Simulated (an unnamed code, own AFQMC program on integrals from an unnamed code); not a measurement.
# The arsenic atom (quartet): AFQMC on the coupled-cluster ladder, aug-cc-pVDZ

How near does AFQMC come to the top of the ladder for the arsenic atom (quartet)?

Computed with the unnamed code, Gaussian basis, and an in-house AFQMC program on its integrals; all values are calculated. Level: aug-cc-pVDZ, frozen cores.

The runs, in order: Full CI; PBE (unrestricted); r2SCAN (unrestricted); CCSD(T) on UHF; PBE0 (unrestricted); B3LYP (unrestricted); Full CI; wB97M-V (unrestricted); B2PLYP (unrestricted); Full CI (sextet); CCSDT(Q) on UHF; CCSDTQ on UHF; Phaseless AFQMC, CISD trial on UHF; Phaseless AFQMC, single-determinant trial on UHF; Free-projection AFQMC, CISD trial on UHF.

### Step 1. The atom

A free atom, in its lowest state of this spin that the program finds. No spin-orbit coupling is included. The filled d shell of As may be among the frozen orbitals whatever the setting's name suggests; the logs give the count.

1 atom, charge 0, spin multiplicity 4.

### Step 2. Full CI

File in.yaml:

```yaml
crystal:
  periodic: [false, false, false]
  atoms:
    - {symbol: As, position_ang: [0.000000, 0.000000, 0.000000]}
basis:
  gaussian: {orbitals: aug-cc-pVDZ}
magnetization: {spin_polarized: false, initial_magnetization: 3}
correlation: {method: fci, electrons: outside_noble_gas}
```

Started as:

```console
dft run in.yaml --threads 1 --pin off --events-out ev --progress --plain --max-ram 24576MiB --backend cuda --devices 0, --max-vram 18GiB
```

The program printed:

```text
Functional definition: HF
  name "HF"
  cite "Fock, Z. Phys. 61, 126 (1930) doi:10.1007/BF01340294"
  parent pbe
  exchange = exact_x
  correlation = 0
322 factors; integrals over basis functions are off by at most 4.1e-8 eV
mean field evaluation 1: about -60794.4365 eV, gradient 4.2e0 eV
mean field evaluation 2: about -60794.4366 eV, gradient 4.2e0 eV
mean field evaluation 4: about -60794.7920 eV, gradient 4.8e-1 eV
mean field evaluation 8: about -60794.7949 eV, gradient 1.7e-5 eV
mean field -60794.79492881 eV, -2234.1675054416 hartree, gradient 2.5e-6 eV, S^2 3.750000; 0 other end points of the search recorded, 0 dependent functions left out
mean field evaluation 16: about -60794.8169 eV, gradient 1.9e-1 eV
14 core orbitals not correlated: weight in the atoms' cores, before any rotation towards them, 1.000 or more for the frozen orbitals, at most 0.000 for the correlated occupied ones
reference -60794.79492881 eV, -2234.1675054416 hartree; 4, 1 occupied and 18, 21 virtual orbitals, 322 factors
state -60796.81126833 eV, -2234.2416045524 hartree
Total energy: -60796.81126833 eV, -2234.2416045524 hartree
```

It took 2.5 s on 1 × NVIDIA H100 80GB HBM3 with 1 thread of AMD EPYC 7R13 (Zen 3), shared host.

From the report: 20,466 determinants, symmetry Au.

### Step 3. PBE (unrestricted)

File in.yaml:

```yaml
crystal:
  periodic: [false, false, false]
  atoms:
    - {symbol: As, position_ang: [0.000000, 0.000000, 0.000000]}
basis:
  gaussian: {orbitals: aug-cc-pVDZ}
magnetization: {spin_polarized: true, initial_magnetization: 3}
hamiltonian: {xc: {name: PBE}}
output: {orbitals: {seedname: orbitals}}
```

Started as:

```console
dft run in.yaml --threads 1 --pin off --events-out ev --progress --plain --max-ram 8192MiB --backend cpu
```

The program printed:

```text
Functional definition: PBE
  name "PBE"
  cite "Perdew, Burke & Ernzerhof, Phys. Rev. Lett. 77, 3865 (1996) doi:10.1103/PhysRevLett.77.3865"
  parent pbe
  parameter kappa = 0.804
  parameter beta = 0.06672455060314922
  exchange = pbe_x(kappa = kappa, mu = beta*pi^2/3)
  correlation = pbe_c(beta = beta)
331 factors; their error is unknown
mean field evaluation 1: about -60829.4931 eV, gradient 2.9e0 eV
mean field evaluation 2: about -60829.5577 eV, gradient 1.5e0 eV
mean field evaluation 4: about -60829.5776 eV, gradient 7.4e-3 eV
mean field evaluation 8: about -60829.5730 eV, gradient 7.9e-6 eV
mean field -60829.57303298 eV, -2235.4455771965 hartree, gradient 7.9e-6 eV, S^2 3.750422; 0 other end points of the search recorded, 0 dependent functions left out
reference -60829.57308296 eV, -2235.4455790334 hartree; 18, 15 occupied and 18, 21 virtual orbitals, 331 factors
Total energy: -60829.57308296 eV, -2235.4455790334 hartree
```

Run time: 0.61 s. Hardware: 1 thread of AMD EPYC 7R13 (Zen 3), shared host.

From the report: ⟨S²⟩ of the determinant 3.750 (pure quartet: 3.75).

### Step 4. r2SCAN (unrestricted)

in.yaml: that of step 3 with these lines changed.

```diff
@@ -7,3 +7,2 @@
 magnetization: {spin_polarized: true, initial_magnetization: 3}
-hamiltonian: {xc: {name: PBE}}
-output: {orbitals: {seedname: orbitals}}
+hamiltonian: {xc: {name: r2SCAN}}
```

The command is unchanged.

The program printed:

```text
Functional definition: r2SCAN
  name "r2SCAN"
  cite "Furness, Kaplan, Ning, Perdew & Sun, J. Phys. Chem. Lett. 11, 8208 (2020) doi:10.1021/acs.jpclett.0c02405"
  cite "Furness, Kaplan, Ning, Perdew & Sun, J. Phys. Chem. Lett. 11, 9248 (2020) doi:10.1021/acs.jpclett.0c03077"
  parent r2scan
  parameter k0 = 0.174
  parameter k1 = 0.065
  parameter a1 = 4.9479
  exchange = r2scan_x(k0 = k0, k1 = k1, a1 = a1)
  correlation = r2scan_c
331 factors; their error is unknown
mean field evaluation 1: about -60838.4311 eV, gradient 2.5e0 eV
mean field evaluation 2: about -60838.4917 eV, gradient 1.3e0 eV
mean field evaluation 4: about -60838.5013 eV, gradient 3.8e-2 eV
mean field evaluation 8: about -60838.4962 eV, gradient 2.9e-4 eV
mean field -60838.49619889 eV, -2235.7734974955 hartree, gradient 8.2e-6 eV, S^2 3.750561; 0 other end points of the search recorded, 0 dependent functions left out
reference -60838.49622357 eV, -2235.7734984022 hartree; 18, 15 occupied and 18, 21 virtual orbitals, 331 factors
Total energy: -60838.49622357 eV, -2235.7734984022 hartree
```

Wall time 1 s (1 thread of AMD EPYC 7R13 (Zen 3), shared host).

From the report: ⟨S²⟩ of the determinant 3.751 (pure quartet: 3.75).

### Step 5. CCSD(T) on UHF

in.yaml: that of step 4 with these lines changed.

```diff
@@ -7,2 +7,2 @@
 magnetization: {spin_polarized: true, initial_magnetization: 3}
-hamiltonian: {xc: {name: r2SCAN}}
+correlation: {method: ccsd_t, electrons: outside_noble_gas, hamiltonian_folder: ham}
```

Started as:

```console
dft run in.yaml --threads 1 --pin off --events-out ev --progress --plain --max-ram 24576MiB --backend cuda --devices 0, --max-vram 18GiB
```

The program printed (excerpt; [...] marks lines left out):

```text
Functional definition: HF
  name "HF"
  cite "Fock, Z. Phys. 61, 126 (1930) doi:10.1007/BF01340294"
  parent pbe
[...]
239 factors; integrals over basis functions are off by at most 1.8e-4 eV
[...]
mean field -60794.81739297 eV, -2234.1683309845 hartree, gradient 3.2e-6 eV, S^2 3.750861; 0 other end points of the search recorded, 0 dependent functions left out
14 core orbitals not correlated: weight in the atoms' cores, before any rotation towards them, 1.000 or more for the frozen orbitals, at most 0.000 for the correlated occupied ones
reference -60794.81739297 eV, -2234.1683309845 hartree; 4, 1 occupied and 18, 21 virtual orbitals, 239 factors
second order -1.55513640 eV of doubles, -0.00000000 eV of singles
cycle   1  -1.87665857 eV  change   -3.2e-1 eV  update   4.1e-2
[...]
cycle   8  -1.96826223 eV  change   -1.2e-7 eV  update   6.9e-7
perturbative correction -0.03143560 eV, -0.0011552369 hartree
Total energy: -60796.81709080 eV, -2234.2418185242 hartree
```

Run time: 1.8 s. Hardware: 1 × NVIDIA H100 80GB HBM3 with 1 thread of AMD EPYC 7R13 (Zen 3), shared host.

From the report: ⟨S²⟩ of the determinant 3.751 (pure quartet: 3.75); correlation -1.9997 eV; T1 0.003; largest double amplitude 0.04.

This run also writes the integrals to the folder ham.

### Step 6. PBE0 (unrestricted)

File in.yaml:

```yaml
crystal:
  periodic: [false, false, false]
  atoms:
    - {symbol: As, position_ang: [0.000000, 0.000000, 0.000000]}
basis:
  gaussian: {orbitals: aug-cc-pVDZ}
magnetization: {spin_polarized: true, initial_magnetization: 3}
hamiltonian: {xc: {name: PBE0}}
output: {orbitals: {seedname: orbitals}}
```

Started as:

```console
dft run in.yaml --threads 1 --pin off --events-out ev --progress --plain --max-ram 8192MiB --backend cpu
```

The program printed:

```text
Functional definition: PBE0
  name "PBE0"
  cite "Adamo & Barone, J. Chem. Phys. 110, 6158 (1999) doi:10.1063/1.478522"
  cite "Perdew, Burke & Ernzerhof, Phys. Rev. Lett. 77, 3865 (1996) doi:10.1103/PhysRevLett.77.3865"
  parent pbe
  parameter a = 0.25
  parameter kappa = 0.804
  parameter beta = 0.06672455060314922
  exchange = (1 - a)*pbe_x(kappa = kappa, mu = beta*pi^2/3) + a*exact_x
  correlation = pbe_c(beta = beta)
239 factors; integrals over basis functions are off by at most 1.8e-4 eV
mean field evaluation 1: about -60831.4086 eV, gradient 2.1e0 eV
mean field evaluation 2: about -60831.4457 eV, gradient 9.4e-1 eV
mean field evaluation 4: about -60831.4507 eV, gradient 1.7e-1 eV
mean field evaluation 8: about -60831.4508 eV, gradient 1.6e-5 eV
mean field -60831.45084351 eV, -2235.5145854607 hartree, gradient 1.6e-5 eV, S^2 3.750453; 0 other end points of the search recorded, 0 dependent functions left out
reference -60831.45088346 eV, -2235.5145869290 hartree; 18, 15 occupied and 18, 21 virtual orbitals, 239 factors
Total energy: -60831.45088346 eV, -2235.5145869290 hartree
```

It took 0.51 s on 1 thread of AMD EPYC 7R13 (Zen 3), shared host.

From the report: ⟨S²⟩ of the determinant 3.750 (pure quartet: 3.75).

### Step 7. B3LYP (unrestricted)

in.yaml: that of step 6 with these lines changed.

```diff
@@ -7,3 +7,2 @@
 magnetization: {spin_polarized: true, initial_magnetization: 3}
-hamiltonian: {xc: {name: PBE0}}
-output: {orbitals: {seedname: orbitals}}
+hamiltonian: {xc: {name: B3LYP}}
```

The command is unchanged.

The program printed (excerpt; [...] marks lines left out):

```text
Functional definition: B3LYP
  name "B3LYP"
  cite "Stephens, Devlin, Chabalowski & Frisch, J. Phys. Chem. 98, 11623 (1994) doi:10.1021/j100096a001"
  cite "Becke, Phys. Rev. A 38, 3098 (1988) doi:10.1103/PhysRevA.38.3098"
  cite "Lee, Yang & Parr, Phys. Rev. B 37, 785 (1988) doi:10.1103/PhysRevB.37.785"
  cite "Vosko, Wilk & Nusair, Can. J. Phys. 58, 1200 (1980) doi:10.1139/p80-159"
[...]
239 factors; integrals over basis functions are off by at most 1.8e-4 eV
[...]
mean field -60839.87325496 eV, -2235.8241033726 hartree, gradient 2.0e-5 eV, S^2 3.750381; 0 other end points of the search recorded, 0 dependent functions left out
reference -60839.87343241 eV, -2235.8241098936 hartree; 18, 15 occupied and 18, 21 virtual orbitals, 239 factors
Total energy: -60839.87343241 eV, -2235.8241098936 hartree
```

It took 0.58 s on 1 thread of AMD EPYC 7R13 (Zen 3), shared host.

From the report: ⟨S²⟩ of the determinant 3.750 (pure quartet: 3.75).

### Step 8. Full CI

File in.yaml:

```yaml
hamiltonian:
  integrals:
    folder: ../ham
correlation: {method: fci}
```

Started as:

```console
dft run in.yaml --threads 1 --pin off --events-out ev --progress --plain --max-ram 24576MiB --backend cuda --devices 0, --max-vram 18GiB
```

The program printed:

```text
Functional definition: HF
  name "HF"
  cite "Fock, Z. Phys. 61, 126 (1930) doi:10.1007/BF01340294"
  parent pbe
  exchange = exact_x
  correlation = 0
reference -60794.81739297 eV, -2234.1683309845 hartree; 4, 1 occupied and 18, 21 virtual orbitals, 239 factors
state -60796.82738170 eV, -2234.2421967078 hartree
Total energy: -60796.82738170 eV, -2234.2421967078 hartree
```

Run time: 2.5 s. Hardware: 1 × NVIDIA H100 80GB HBM3 with 1 thread of AMD EPYC 7R13 (Zen 3), shared host.

From the report: 20,466 determinants.

### Step 9. wB97M-V (unrestricted)

File in.yaml:

```yaml
crystal:
  periodic: [false, false, false]
  atoms:
    - {symbol: As, position_ang: [0.000000, 0.000000, 0.000000]}
basis:
  gaussian: {orbitals: aug-cc-pVDZ}
magnetization: {spin_polarized: true, initial_magnetization: 3}
hamiltonian: {xc: {name: wB97M-V}}
output: {orbitals: {seedname: orbitals}}
```

Started as:

```console
dft run in.yaml --threads 1 --pin off --events-out ev --progress --plain --max-ram 8192MiB --backend cpu
```

The program printed (excerpt; [...] marks lines left out):

```text
Functional definition: wB97M-V
  name "wB97M-V"
  cite "Mardirossian & Head-Gordon, J. Chem. Phys. 144, 214110 (2016) doi:10.1063/1.4952647"
  cite "Becke, J. Chem. Phys. 107, 8554 (1997) doi:10.1063/1.475007"
  cite "Vydrov & Van Voorhis, J. Chem. Phys. 133, 244103 (2010) doi:10.1063/1.3521275"
  # Of w^i u^j: cxij and so on, Table III.
[...]
  gx(w, u) = 1 - cx + cx01*u + cx10*w
  gss(w, u) = css00 + css04*u^4 + css10*w + css20*w^2 + css43*w^4*u^3
  gos(w, u) = cos00 + cos10*w + (cos20 + cos21*u)*w^2 + (cos60 + cos61*u)*w^6
[...]
      + integral(e_c_pw_mod_opposite_spin*gos(b97_w_opposite, b97_u_opposite)) + vv10(b, c)
239 factors; integrals over basis functions are off by at most 1.8e-4 eV
77 factors; integrals over basis functions are off by at most 4.6e-5 eV
[...]
mean field -60835.52752488 eV, -2235.6644007376 hartree, gradient 2.4e-5 eV, S^2 3.750394; 0 other end points of the search recorded, 0 dependent functions left out
reference -60835.52756989 eV, -2235.6644023917 hartree; 18, 15 occupied and 18, 21 virtual orbitals, 239 factors
Total energy: -60835.52756989 eV, -2235.6644023917 hartree
```

Run time: 1.6 s. Hardware: 1 thread of AMD EPYC 7R13 (Zen 3), shared host.

From the report: ⟨S²⟩ of the determinant 3.750 (pure quartet: 3.75).

### Step 10. B2PLYP (unrestricted)

in.yaml: that of step 9 with these lines changed.

```diff
@@ -7,3 +7,3 @@
 magnetization: {spin_polarized: true, initial_magnetization: 3}
-hamiltonian: {xc: {name: wB97M-V}}
-output: {orbitals: {seedname: orbitals}}
+hamiltonian: {xc: {name: B2PLYP}}
+correlation: {electrons: outside_noble_gas}
```

Same command.

The program printed (excerpt; [...] marks lines left out):

```text
Functional definition: B2PLYP
  name "B2PLYP"
  cite "Grimme, J. Chem. Phys. 124, 034108 (2006) doi:10.1063/1.2148954"
  cite "Becke, Phys. Rev. A 38, 3098 (1988) doi:10.1103/PhysRevA.38.3098"
  cite "Lee, Yang & Parr, Phys. Rev. B 37, 785 (1988) doi:10.1103/PhysRevB.37.785"
[...]
239 factors; integrals over basis functions are off by at most 1.8e-4 eV
[...]
mean field -60827.02872664 eV, -2235.3520756632 hartree, gradient 8.3e-6 eV, S^2 3.750495; 0 other end points of the search recorded, 0 dependent functions left out
14 core orbitals not correlated: weight in the atoms' cores, before any rotation towards them, 1.000 or more for the frozen orbitals, at most 0.000 for the correlated occupied ones
reference -60827.02883926 eV, -2235.3520798018 hartree; 4, 1 occupied and 18, 21 virtual orbitals, 239 factors
second order -1.92257371 eV of doubles, -0.00000000 eV of singles
Total energy: -60827.54793416 eV, -2235.3711561876 hartree
```

Wall time 0.58 s (1 thread of AMD EPYC 7R13 (Zen 3), shared host).

From the report: ⟨S²⟩ of the determinant 3.750 (pure quartet: 3.75).

### Step 11. Full CI (sextet)

File in.yaml:

```yaml
crystal:
  periodic: [false, false, false]
  atoms:
    - {symbol: As, position_ang: [0.000000, 0.000000, 0.000000]}
basis:
  gaussian: {orbitals: aug-cc-pVDZ}
magnetization: {spin_polarized: false, initial_magnetization: 5}
correlation: {method: fci, electrons: outside_noble_gas}
```

Started as:

```console
dft run in.yaml --threads 1 --pin off --events-out ev --progress --plain --max-ram 24576MiB --backend cuda --devices 0, --max-vram 18GiB
```

The program printed (excerpt; [...] marks lines left out):

```text
Functional definition: HF
  name "HF"
  cite "Fock, Z. Phys. 61, 126 (1930) doi:10.1007/BF01340294"
  parent pbe
[...]
322 factors; integrals over basis functions are off by at most 4.1e-8 eV
[...]
mean field -60783.84517386 eV, -2233.7651093694 hartree, gradient 2.8e-6 eV, S^2 8.750000; 9 other end points of the search recorded, 0 dependent functions left out
[...]
determinant -60783.84517386 eV, -2233.7651093694 hartree, with singles and doubles -60784.63643136 eV, -2233.7941875459 hartree
determinant -60782.73052688 eV, -2233.7241468483 hartree, with singles and doubles -60783.37130431 eV, -2233.7476949847 hartree
14 core orbitals not correlated: weight in the atoms' cores, before any rotation towards them, 1.000 or more for the frozen orbitals, at most 0.000 for the correlated occupied ones
reference -60783.84517386 eV, -2233.7651093694 hartree; 5, 0 occupied and 17, 22 virtual orbitals, 322 factors
state -60784.66147018 eV, -2233.7951077059 hartree
Total energy: -60784.66147018 eV, -2233.7951077059 hartree
```

Run time: 2.7 s. Hardware: 1 × NVIDIA H100 80GB HBM3 with 1 thread of AMD EPYC 7R13 (Zen 3), shared host.

From the report: 3,375 determinants, symmetry Au.

### Step 12. CCSDT(Q) on UHF

File in.yaml:

```yaml
crystal:
  periodic: [false, false, false]
  atoms:
    - {symbol: As, position_ang: [0.000000, 0.000000, 0.000000]}
basis:
  gaussian: {orbitals: aug-cc-pVDZ}
magnetization: {spin_polarized: true, initial_magnetization: 3}
correlation: {method: ccsdt_q, electrons: outside_noble_gas}
```

The command is unchanged.

The program printed (excerpt; [...] marks lines left out):

```text
Functional definition: HF
  name "HF"
  cite "Fock, Z. Phys. 61, 126 (1930) doi:10.1007/BF01340294"
  parent pbe
[...]
322 factors; integrals over basis functions are off by at most 4.1e-8 eV
[...]
mean field -60794.81740036 eV, -2234.1683312559 hartree, gradient 4.2e-6 eV, S^2 3.750861; 0 other end points of the search recorded, 0 dependent functions left out
14 core orbitals not correlated: weight in the atoms' cores, before any rotation towards them, 1.000 or more for the frozen orbitals, at most 0.000 for the correlated occupied ones
reference -60794.81740036 eV, -2234.1683312559 hartree; 4, 1 occupied and 18, 21 virtual orbitals, 322 factors
second order -1.55513621 eV of doubles, -0.00000000 eV of singles
cycle   1  -1.87665658 eV  change   -3.2e-1 eV  update   4.4e-2
[...]
cycle  10  -2.00745511 eV  change   -3.0e-7 eV  update   1.5e-7
perturbative correction -0.00190945 eV, -0.0000701710 hartree
Total energy: -60796.82676492 eV, -2234.2421740415 hartree
```

Wall time 2.5 s (1 × NVIDIA H100 80GB HBM3 with 1 thread of AMD EPYC 7R13 (Zen 3), shared host).

From the report: ⟨S²⟩ of the determinant 3.751 (pure quartet: 3.75); correlation -2.0094 eV; T1 0.002; largest double amplitude 0.04.

### Step 13. CCSDTQ on UHF

in.yaml: that of step 12 with these lines changed.

```diff
@@ -7,2 +7,2 @@
 magnetization: {spin_polarized: true, initial_magnetization: 3}
-correlation: {method: ccsdt_q, electrons: outside_noble_gas}
+correlation: {method: ccsdtq, electrons: outside_noble_gas}
```

Launched as before.

The program printed (excerpt; [...] marks lines left out):

```text
Functional definition: HF
  name "HF"
  cite "Fock, Z. Phys. 61, 126 (1930) doi:10.1007/BF01340294"
  parent pbe
[...]
322 factors; integrals over basis functions are off by at most 4.1e-8 eV
[...]
mean field -60794.81740036 eV, -2234.1683312559 hartree, gradient 4.2e-6 eV, S^2 3.750861; 0 other end points of the search recorded, 0 dependent functions left out
14 core orbitals not correlated: weight in the atoms' cores, before any rotation towards them, 1.000 or more for the frozen orbitals, at most 0.000 for the correlated occupied ones
reference -60794.81740036 eV, -2234.1683312559 hartree; 4, 1 occupied and 18, 21 virtual orbitals, 322 factors
second order -1.55513621 eV of doubles, -0.00000000 eV of singles
cycle   1  -1.87665658 eV  change   -3.2e-1 eV  update   4.4e-2
[...]
cycle  11  -2.00996252 eV  change   -1.3e-7 eV  update   1.7e-7
Total energy: -60796.82736288 eV, -2234.2421960163 hartree
```

Run time: 4.2 s. Hardware: 1 × NVIDIA H100 80GB HBM3 with 1 thread of AMD EPYC 7R13 (Zen 3), shared host.

From the report: ⟨S²⟩ of the determinant 3.751 (pure quartet: 3.75); correlation -2.0100 eV; T1 0.002; largest double amplitude 0.04.

(Part 1 of 2 ends here.)
